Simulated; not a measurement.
# C: tests of the settings

Aim, for C: see how the SCF method moves the results.

Method: DFT r2SCAN, scalar-relativistic, plane waves, PAW.

### Step 1. The structure to begin with

It takes space group Cmme (No. 67, orthorhombic). Conventional cell: a = 2.456 Å, b = 4.254 Å, c = 7.173 Å, α = 90.00°, β = 90.00°, γ = 90.00°. C (site symmetry m) has 3 C at 1.42 Å as nearest neighbours.

Structure file:

```cif
data_structure
_symmetry_space_group_name_H-M 'Cmme'
_symmetry_Int_Tables_number 67
_cell_length_a 2.4561
_cell_length_b 4.2541
_cell_length_c 7.1733
_cell_angle_alpha 90.000
_cell_angle_beta 90.000
_cell_angle_gamma 90.000
_cell_volume 74.95
loop_
_atom_site_label
_atom_site_type_symbol
_atom_site_symmetry_multiplicity
_atom_site_Wyckoff_symbol
_atom_site_fract_x
_atom_site_fract_y
_atom_site_fract_z
_atom_site_occupancy
C1 C 8 m 0.00000 0.41662 0.75314 1
```

Source of the structure: the Materials Project (structure only). It is taken as it stands there.

### Step 2. The base run, which the others are set against

Input file input.yaml:

```yaml
crystal:
  lattice:
    - [1.22804797, -2.12706182, 0.0]
    - [1.22804797, 2.12706182, 0.0]
    - [0.0, 0.0, 7.17326776]
  atoms:
    - { symbol: C, position: [0.08337946, 0.91662054, 0.7531376] }
    - { symbol: C, position: [0.58337946, 0.41662054, 0.2468624] }
    - { symbol: C, position: [0.91662054, 0.08337946, 0.2468624] }
    - { symbol: C, position: [0.41662054, 0.58337946, 0.7531376] }
basis:
  ecutwfc: 500
kpoints:
  mp_grid: { grid: [18, 18, 6] }
hamiltonian:
  xc: r2scan
scf:
  occupations: { method: gaussian, width: 0.1 }
output:
  forces: true
  stress: true
  eigenvalues: true
  populations: true
```


### Step 3. SCF method: broyden

Edit input.yaml of step 2 so:

```diff
@@ -18,2 +18,6 @@
   occupations: { method: gaussian, width: 0.1 }
+  mixing: { algorithm: broyden }
+  max_iter: 120
+  lower_state_search: "off"
+  initial_density: { chi_scale: 0, normalization: atom }
 output:
@@ -22,2 +26 @@
   eigenvalues: true
-  populations: true
```

The run is started by

```sh
> dft run input.yaml --threads 1 --pin off --max-ram 2560MiB --backend cpu --events-out ev --progress --plain --runs-dir out
```

The program printed:

```text
Warning: RAYON_NUM_THREADS=1 ignored (pool sized by the plan → 1); use --threads N
Engine: dft, x86_64-unknown-linux-gnu
Pseudopotentials: kind: paw
Pseudopotential: C, paw, valence charge 4, recommended cutoff 500 eV (meta_gga), C.paw
Functional definition: r2SCAN
  parameter k0 = 0.174
  parameter k1 = 0.065
  parameter a1 = 4.9479
  exchange = r2scan_x(k0 = k0, k1 = k1, a1 = a1)
  correlation = r2scan_c
Crystal: 4 atoms, lattice volume = 37.475 Å³
Basis set: ecut = 500 eV, 957 PW (Γ), exchange–correlation on 72×72×216 points (64 copies of the dense FFT grid, shifted against one another)
Bands: 12, of which v1, the nominal top of the filled ones, is band 8 counted from 1 (7 counted from 0)
Symmetry: 8 space group operations
Space group: Cmme (ITA 67), of the structure as read, at distance tolerance 3.3e-5 Å
k-points: 364 of 1944
Non-local potential: C, projectors of the file, l = 0: 2, l = 1: 2, l = 2: 1
PAW form: soft (Blöchl's): semilocal exchange-correlation on the pseudo side does not see the compensation charge
PAW frozen core: C, regenerated for the run's functional (the file was generated under x = pbe(κ = 0.804, μ = 0.2195149727645171), c = pbe(β = 0.06672455060314922))
PAW one-centre angular grid: C, 302 points (default); XC on 239 of its mesh's 2573 points in the sphere
Initial density: superposition of atomic densities (neutral atoms: chi_scale 0, normalization atom)
Initial wavefunctions: pseudopotential atomic-orbital guess
Functional: x = r2scan, c = r2scan; τ floored in thin density (d = 2e-4 eV/Å³)
SCF iter   1: F=-1005.804538 eV  HF=-1008.233867 eV  |F-HF|=2.43e0  |Δ(HF+E_count)|=         —  Δρ=1.23e-1  dr2=4.84e0  dr2_τ=1.17e0  ethr=3.10e-3  ⟨swp⟩=5.7  Hψ=26604  notcnv=0
preconditioner: auto → none  [metal: Δε(μ)=0.021 eV  Ē_g=17.332 eV  σ=0.100 eV  W_gap=0.12  n_scr=4 (ndim 8)  ℏωp=24.3 eV  f_vac=0.000  D(μ)=0.10/eV (n_scr^D=0)  sad-step TF]
SCF iter   2: F=-1006.299613 eV  HF=-1007.292914 eV  |F-HF|=9.93e-1  |Δ(HF+E_count)|=   9.41e-1  Δρ=7.20e-2  dr2=1.96e0  dr2_τ=2.72e-2  ethr=3.10e-3  ⟨swp⟩=2.5  Hψ=12865  notcnv=0  κ⁻¹=1.0e0(r=1)
SCF iter   3: F=-1006.656516 eV  HF=-1006.664743 eV  |F-HF|=8.23e-3  |Δ(HF+E_count)|=   6.28e-1  Δρ=1.32e-2  dr2=6.79e-2  dr2_τ=2.52e-3  ethr=3.10e-3  ⟨swp⟩=3.3  Hψ=13683  notcnv=0  κ⁻¹=2.6e-1(r=2)
SCF iter   4: F=-1006.668595 eV  HF=-1006.664542 eV  |F-HF|=4.05e-3  |Δ(HF+E_count)|=   2.00e-4  Δρ=4.84e-3  dr2=4.11e-3  dr2_τ=2.44e-4  ethr=4.24e-4  ⟨swp⟩=2.8  Hψ=11948  notcnv=0  κ⁻¹=1.7e-3(r=3)
SCF iter   5: F=-1006.668790 eV  HF=-1006.668827 eV  |F-HF|=3.67e-5  |Δ(HF+E_count)|=   4.28e-3  Δρ=5.52e-4  dr2=1.44e-4  dr2_τ=8.52e-6  ethr=2.57e-5  ⟨swp⟩=2.5  Hψ=8254  notcnv=0  κ⁻¹=2.0e-4(r=4)
SCF iter   6: F=-1006.668843 eV  HF=-1006.668841 eV  |F-HF|=2.24e-6  |Δ(HF+E_count)|=   1.39e-5  Δρ=1.81e-4  dr2=9.47e-6  dr2_τ=6.63e-7  ethr=8.99e-7  ⟨swp⟩=2.3  Hψ=7815  notcnv=0  κ⁻¹=1.4e-5(r=5)
SCF iter   7: F=-1006.668845 eV  HF=-1006.668845 eV  |F-HF|=1.49e-7  |Δ(HF+E_count)|=   4.34e-6  Δρ=5.35e-5  dr2=8.30e-7  dr2_τ=6.27e-8  ethr=5.92e-8  ⟨swp⟩=2.8  Hψ=7283  notcnv=0  κ⁻¹=4.3e-7(r=6)
SCF iter   8: F=-1006.668845 eV  HF=-1006.668845 eV  |F-HF|=8.36e-9  |Δ(HF+E_count)|=   2.90e-7  Δρ=8.88e-6  dr2=2.70e-8  dr2_τ=1.77e-9  ethr=6.25e-10  ⟨swp⟩=6.9  Hψ=26076  notcnv=0
SCF 1 converged in 8 iterations: F = -1006.668845 eV  dr2 = 2.70e-8
SCF converged after 8 iterations
Stability not checked: this state was not tested for a lower state beside it, because the mixer in use, unlike msr1, does not test its closes by its own steps (another_mixer; see scf.mixing.algorithm and scf.lower_state_search)
Free energy (F): -1006.668845 eV
Harris-Foulkes:  -1006.668845 eV  (|F-HF|=8.36e-9)
Internal energy: -1006.668460 eV  (E = F + TS)
E sigma→0 (E₀):  -1006.668653 eV
Entropy (-TS):   -0.000385 eV (-0.096 meV/atom)
Fermi energy:    6.302081 eV
--- Per-component energies (eV) ---
  E_band       = -55.469985
  E_kinetic    = 363.410770
  E_local      = -684.218795  (includes V_loc(G=0)·N_el)
  E_nonlocal   = 107.790904
  E_hartree    = 215.741671
  E_xc         = -188.828332
  E_vxc        = -261.592141  (∫ρ·V_xc dr)
  E_paw        = -403.512221  (= ΣΔE_a)
  E_vpaw       = -27.010567  (= ΣTr[D̂ρ^β])
  E_aug_tail   = 0.000021  (compensation charges beyond the density's cutoff)
  E_vtau       = 14.670748  (kinetic-family band-sum trace: ∫τ·v_τ [+ j·A + Jᵃ·Aᵃ] dr)
  E_ewald      = -416.953384
  E_core_change = -0.099095  (= ΣΔE_core)
  E_smearing   = -0.000385  (= −TS)
  E_closure    = 0.000000  (closes the sum)
  Σ components = -1006.668845   (vs F -1006.668845, Δ=0.00e0)
--- Forces (eV/Å), atoms counted from 1 ---
  atom   1  C      0.00000000     0.02223465    -0.00679827
  atom   2  C      0.00000000     0.02223465     0.00679827
  atom   3  C     -0.00000000    -0.02223465     0.00679827
  atom   4  C     -0.00000000    -0.02223465    -0.00679827
  max |Σ_I F_I| component: 3.33e-16 eV/Å
--- Stress (GPa, compression-positive) ---
       -0.003528      -0.000000      -0.000000
       -0.000000      -0.202808      -0.000000
       -0.000000      -0.000000      -0.159094
  P = ⅓ Tr σ = -0.1218 GPa (-1.218 kbar)
--- Band table (eV; the first three rows and the last of 364) ---
  k-point 0: bands = ["-14.6315", "-14.4576", "-2.4978", "-1.0738", "3.0546", "3.0608", "3.0615", "3.0803", "10.1703", "15.0283", "15.0640", "15.0839"]
  k-point 1: bands = ["-14.6204", "-14.4696", "-2.4157", "-1.1858", "3.0550", "3.0604", "3.0628", "3.0790", "10.4532", "15.0323", "15.0652", "15.0826"]
  k-point 2: bands = ["-14.5900", "-14.5016", "-2.1848", "-1.4752", "3.0561", "3.0593", "3.0661", "3.0757", "11.2489", "13.8428", "15.0430", "15.0687"]
  k-point 363: bands = ["-9.0289", "-9.0145", "-7.8006", "-7.7896", "-0.5405", "-0.5366", "3.7346", "3.8135", "8.0339", "8.1075", "14.0578", "14.0827"]
```

Wall time 10 s (1 thread of Intel Xeon 6975P-C (Granite Rapids), shared host); peak memory 0.53 GiB.

Result: -251.6672 eV/atom at zero smearing, pressure -0.12 GPa, largest force 0.023 eV/Å and a gap of 0.03 eV on the mesh.

### Step 4. SCF method set to msr1

Edit input.yaml of step 3 so:

```diff
@@ -18,3 +18,3 @@
   occupations: { method: gaussian, width: 0.1 }
-  mixing: { algorithm: broyden }
+  mixing: { algorithm: msr1 }
   max_iter: 120
```

The run is started by

```sh
> dft run input.yaml --threads 1 --pin off --max-ram 2560MiB --backend cpu --events-out ev --progress --plain --runs-dir out
```

The program printed:

```text
Warning: RAYON_NUM_THREADS=1 ignored (pool sized by the plan → 1); use --threads N
[... 9 set-up lines as earlier in the session ...]
Crystal: 4 atoms, lattice volume = 37.475 Å³
Basis set: ecut = 500 eV, 957 PW (Γ), exchange–correlation on 72×72×216 points (64 copies of the dense FFT grid, shifted against one another)
Bands: 12, of which v1, the nominal top of the filled ones, is band 8 counted from 1 (7 counted from 0)
[... 2 set-up lines as earlier in the session ...]
k-points: 364 of 1944
[... 7 set-up lines as earlier in the session ...]
SCF iter   1: F=-1005.804538 eV  HF=-1008.233867 eV  |F-HF|=2.43e0  |Δ(HF+E_count)|=         —  Δρ=1.23e-1  dr2=4.84e0  dr2_τ=1.17e0  ethr=3.10e-3  ⟨swp⟩=5.7  Hψ=26604  notcnv=0
preconditioner: auto → none  [metal: Δε(μ)=0.021 eV  Ē_g=17.332 eV  σ=0.100 eV  W_gap=0.12  n_scr=4 (ndim 8)  ℏωp=24.3 eV  f_vac=0.000  D(μ)=0.10/eV (n_scr^D=0)  sad-step TF]
SCF iter   2: F=-1006.299613 eV  HF=-1007.292914 eV  |F-HF|=9.93e-1  |Δ(HF+E_count)|=   9.41e-1  Δρ=7.20e-2  dr2=1.96e0  dr2_τ=2.72e-2  ethr=3.10e-3  ⟨swp⟩=2.5  Hψ=12865  notcnv=0
SCF iter   3: F=-1006.668305 eV  HF=-1006.654050 eV  |F-HF|=1.43e-2  |Δ(HF+E_count)|=   6.39e-1  Δρ=6.86e-3  dr2=8.97e-3  dr2_τ=1.13e-3  ethr=3.10e-3  ⟨swp⟩=3.5  Hψ=14391  notcnv=0
SCF iter   4: F=-1006.668159 eV  HF=-1006.669027 eV  |F-HF|=8.69e-4  |Δ(HF+E_count)|=   1.50e-2  Δρ=1.24e-3  dr2=1.29e-3  dr2_τ=3.47e-5  ethr=5.61e-5  ⟨swp⟩=2.7  Hψ=11575  notcnv=0
SCF iter   5: F=-1006.668230 eV  HF=-1006.669131 eV  |F-HF|=9.01e-4  |Δ(HF+E_count)|=   1.03e-4  Δρ=7.64e-4  dr2=1.04e-3  dr2_τ=1.03e-5  ethr=8.04e-6  ⟨swp⟩=2.3  Hψ=8591  notcnv=0
SCF iter   6: F=-1006.668736 eV  HF=-1006.668890 eV  |F-HF|=1.54e-4  |Δ(HF+E_count)|=   2.41e-4  Δρ=3.15e-4  dr2=1.79e-4  dr2_τ=3.40e-7  ethr=6.50e-6  ⟨swp⟩=1.8  Hψ=6609  notcnv=0
SCF iter   7: F=-1006.668841 eV  HF=-1006.668847 eV  |F-HF|=5.92e-6  |Δ(HF+E_count)|=   4.31e-5  Δρ=5.97e-5  dr2=7.11e-6  dr2_τ=1.59e-8  ethr=1.12e-6  ⟨swp⟩=2.3  Hψ=7369  notcnv=0
SCF iter   8: F=-1006.668845 eV  HF=-1006.668845 eV  |F-HF|=6.62e-8  |Δ(HF+E_count)|=   1.20e-6  Δρ=8.56e-6  dr2=9.74e-8  dr2_τ=7.25e-10  ethr=6.25e-10  ⟨swp⟩=5.8  Hψ=28732  notcnv=0
SCF iter   9: F=-1006.668845 eV  HF=-1006.668845 eV  |F-HF|=1.25e-10  |Δ(HF+E_count)|=   1.41e-8  Δρ=8.05e-7  dr2=2.64e-10  dr2_τ=5.51e-11  ethr=6.09e-10  ⟨swp⟩=2.9  Hψ=16222  notcnv=0
SCF 1 converged in 9 iterations: F = -1006.668845 eV  dr2 = 2.64e-10
SCF converged after 9 iterations
Free energy (F): -1006.668845 eV
Harris-Foulkes:  -1006.668845 eV  (|F-HF|=1.25e-10)
Internal energy: -1006.668460 eV  (E = F + TS)
E sigma→0 (E₀):  -1006.668653 eV
Entropy (-TS):   -0.000385 eV (-0.096 meV/atom)
Fermi energy:    6.302189 eV
--- Per-component energies (eV) ---
  E_band       = -55.467341
  E_kinetic    = 363.409742
  E_local      = -684.216356  (includes V_loc(G=0)·N_el)
  E_nonlocal   = 107.790514
  E_hartree    = 215.740340
  E_xc         = -188.828129
  E_vxc        = -261.591818  (∫ρ·V_xc dr)
  E_paw        = -403.512112  (= ΣΔE_a)
  E_vpaw       = -27.010662  (= ΣTr[D̂ρ^β])
  E_aug_tail   = 0.000021  (compensation charges beyond the density's cutoff)
  E_vtau       = 14.670706  (kinetic-family band-sum trace: ∫τ·v_τ [+ j·A + Jᵃ·Aᵃ] dr)
  E_ewald      = -416.953384
  E_core_change = -0.099095  (= ΣΔE_core)
  E_smearing   = -0.000385  (= −TS)
  E_closure    = 0.000000  (closes the sum)
  Σ components = -1006.668845   (vs F -1006.668845, Δ=0.00e0)
--- Forces (eV/Å), atoms counted from 1 ---
  atom   1  C      0.00000000     0.02223215    -0.00681674
  atom   2  C      0.00000000     0.02223215     0.00681674
  atom   3  C     -0.00000000    -0.02223215     0.00681674
  atom   4  C     -0.00000000    -0.02223215    -0.00681674
  max |Σ_I F_I| component: 3.47e-18 eV/Å
--- Stress (GPa, compression-positive) ---
       -0.001707      -0.000000      -0.000000
       -0.000000      -0.201027      -0.000000
       -0.000000      -0.000000      -0.158756
  P = ⅓ Tr σ = -0.1205 GPa (-1.205 kbar)
--- Band table (eV; the first three rows and the last of 364) ---
  k-point 0: bands = ["-14.6313", "-14.4575", "-2.4977", "-1.0737", "3.0548", "3.0610", "3.0617", "3.0805", "10.1703", "15.0285", "15.0642", "15.0841"]
  k-point 1: bands = ["-14.6202", "-14.4694", "-2.4156", "-1.1857", "3.0552", "3.0606", "3.0630", "3.0793", "10.4532", "15.0325", "15.0654", "15.0828"]
  k-point 2: bands = ["-14.5898", "-14.5015", "-2.1848", "-1.4751", "3.0563", "3.0595", "3.0663", "3.0759", "11.2489", "13.8429", "15.0431", "15.0689"]
  k-point 363: bands = ["-9.0287", "-9.0143", "-7.8004", "-7.7894", "-0.5403", "-0.5364", "3.7347", "3.8136", "8.0340", "8.1076", "14.0579", "14.0829"]
```

Run time: 12 s. Hardware: 1 thread of Intel Xeon 6975P-C (Granite Rapids), shared host; peak memory 0.53 GiB.

Read-out: -251.6672 eV/atom at zero smearing, pressure -0.12 GPa, largest force 0.023 eV/Å and a gap of 0.03 eV on the mesh.

### Step 5. SCF method set to direct-min

Edit input.yaml of step 4 so:

```diff
@@ -18,6 +18,3 @@
   occupations: { method: gaussian, width: 0.1 }
-  mixing: { algorithm: msr1 }
-  max_iter: 120
-  lower_state_search: "off"
-  initial_density: { chi_scale: 0, normalization: atom }
+  algorithm: direct_min
 output:
```

The run is started by

```sh
> dft run input.yaml --threads 1 --pin off --max-ram 2560MiB --backend cpu --events-out ev --progress --plain --runs-dir out
```

The program printed:

```text
Warning: RAYON_NUM_THREADS=1 ignored (pool sized by the plan → 1); use --threads N
[... 9 set-up lines as earlier in the session ...]
Crystal: 4 atoms, lattice volume = 37.475 Å³
Basis set: ecut = 500 eV, 957 PW (Γ), exchange–correlation on 72×72×216 points (64 copies of the dense FFT grid, shifted against one another)
Bands: 12, of which v1, the nominal top of the filled ones, is band 8 counted from 1 (7 counted from 0)
[... 2 set-up lines as earlier in the session ...]
k-points: 364 of 1944
[... 4 set-up lines as earlier in the session ...]
Initial density: superposition of atomic densities (neutral atoms: chi_scale 0, normalization atom), corrected by the library's trained network
[... 2 set-up lines as earlier in the session ...]
SCF iter   1: F=—  HF=-1006.592672 eV  |F-HF|=—  |Δ(HF+E_count)|=         —  Δρ=7.46e-3  dr2=5.75e-3  dr2_τ=8.24e-1  ethr=1.77e-3  ⟨swp⟩=9.0  Hψ=22740  notcnv=0
preconditioner: auto → none  [metal: Δε(μ)=0.025 eV  Ē_g=16.576 eV  σ=0.100 eV  W_gap=0.14  n_scr=4 (ndim 8)  ℏωp=24.3 eV  f_vac=0.058  D(μ)=0.08/eV (n_scr^D=0)]
iter 2 solved again at ethr=7.09e-7 eV; its pass at ethr=3.59e-5 eV (dr2=1.13e-4 eV) is discarded
SCF iter   2: F=—  HF=-1006.668763 eV  |F-HF|=—  |Δ(HF+E_count)|=   7.61e-2  Δρ=9.92e-4  dr2=1.17e-4  dr2_τ=1.42e-5  ethr=7.09e-7  ⟨swp⟩=3.0  Hψ=20217  notcnv=0  defer=19
SCF iter   3: F=—  HF=-1006.668846 eV  |F-HF|=—  |Δ(HF+E_count)|=   8.31e-5  Δρ=6.38e-5  dr2=1.87e-6  dr2_τ=1.62e-7  ethr=7.09e-7  ⟨swp⟩=2.0  Hψ=7360  notcnv=0  defer=13
SCF iter   4: F=—  HF=-1006.668845 eV  |F-HF|=—  |Δ(HF+E_count)|=   4.16e-7  Δρ=1.07e-5  dr2=4.28e-8  dr2_τ=4.41e-9  ethr=1.17e-8  ⟨swp⟩=3.1  Hψ=9173  notcnv=0  defer=8
SCF iter   5: F=-1006.668845 eV  HF=-1006.668845 eV  |F-HF|=9.03e-10  |Δ(HF+E_count)|=   9.16e-9  Δρ=1.32e-6  dr2=1.19e-9  dr2_τ=6.43e-11  ethr=2.67e-10  ⟨swp⟩=3.0  Hψ=9038  notcnv=0  defer=8
the search or the solves at the SCF's close seem to have found levels that the self-consistency loop had missed (the run counts 4). By its estimate they hold under 1e-12 electrons; where the run keeps them, the occupations were computed again with them
SCF 1 converged in 5 iterations: F = -1006.668845 eV  dr2 = 1.19e-9
  Residual-converged pass: ⟨swp⟩=3.0  Hψ=9613  notcnv=0  max |occ|·‖R‖ = 6.6e-6 eV (tolerance 6.7e-6 eV)  dr2=1.13e-9  dr2_τ=6.40e-11  dr2_onsite=9.45e-12  max |Δocc| = 7.7e-11
SCF converged after 5 iterations
Stability not checked: this state was not tested for a lower state beside it, because a direct minimisation reached the state, and no test of it is asked (direct_minimisation; see scf.lower_state_search)
Free energy (F): -1006.668845 eV
Harris-Foulkes:  -1006.668845 eV  (|F-HF|=9.03e-10)
Internal energy: -1006.668460 eV  (E = F + TS)
E sigma→0 (E₀):  -1006.668653 eV
Entropy (-TS):   -0.000385 eV (-0.096 meV/atom)
Fermi energy:    6.302179 eV
--- Per-component energies (eV) ---
  E_band       = -55.467622
  E_kinetic    = 363.409855
  E_local      = -684.216635  (includes V_loc(G=0)·N_el)
  E_nonlocal   = 107.790548
  E_hartree    = 215.740504
  E_xc         = -188.828146
  E_vxc        = -261.591845  (∫ρ·V_xc dr)
  E_paw        = -403.512127  (= ΣΔE_a)
  E_vpaw       = -27.010690  (= ΣTr[D̂ρ^β])
  E_aug_tail   = 0.000021  (compensation charges beyond the density's cutoff)
  E_vtau       = 14.670709  (kinetic-family band-sum trace: ∫τ·v_τ [+ j·A + Jᵃ·Aᵃ] dr)
  E_ewald      = -416.953384
  E_core_change = -0.099095  (= ΣΔE_core)
  E_smearing   = -0.000385  (= −TS)
  E_closure    = 0.000000  (closes the sum)
  Σ components = -1006.668845   (vs F -1006.668845, Δ=0.00e0)
--- Forces (eV/Å), atoms counted from 1 ---
  atom   1  C      0.00000000     0.02223062    -0.00680066
  atom   2  C      0.00000000     0.02223062     0.00680066
  atom   3  C     -0.00000000    -0.02223062     0.00680066
  atom   4  C     -0.00000000    -0.02223062    -0.00680066
  max |Σ_I F_I| component: 3.33e-16 eV/Å
--- Stress (GPa, compression-positive) ---
       -0.001994      -0.000000      -0.000000
       -0.000000      -0.201353      -0.000000
       -0.000000      -0.000000      -0.158789
  P = ⅓ Tr σ = -0.1207 GPa (-1.207 kbar)
--- Band table (eV; the first three rows and the last of 364) ---
  k-point 0: bands = ["-14.6313", "-14.4575", "-2.4977", "-1.0737", "3.0548", "3.0610", "3.0617", "3.0805", "10.1703", "15.0285", "15.0642", "15.0841"]
  k-point 1: bands = ["-14.6202", "-14.4694", "-2.4156", "-1.1857", "3.0552", "3.0606", "3.0629", "3.0792", "10.4532", "15.0324", "15.0654", "15.0827"]
  k-point 2: bands = ["-14.5898", "-14.5015", "-2.1848", "-1.4751", "3.0563", "3.0595", "3.0663", "3.0759", "11.2489", "13.8429", "15.0431", "15.0688"]
  k-point 363: bands = ["-9.0288", "-9.0144", "-7.8004", "-7.7894", "-0.5403", "-0.5364", "3.7347", "3.8136", "8.0340", "8.1076", "14.0579", "14.0829"]
```

Wall time 23 s (1 thread of Intel Xeon 6975P-C (Granite Rapids), shared host); peak memory 0.76 GiB.

This run gives -251.6672 eV/atom at zero smearing, pressure -0.12 GPa, largest force 0.023 eV/Å and a gap of 0.03 eV on the mesh.

(Part 1 of 2 ends here.)
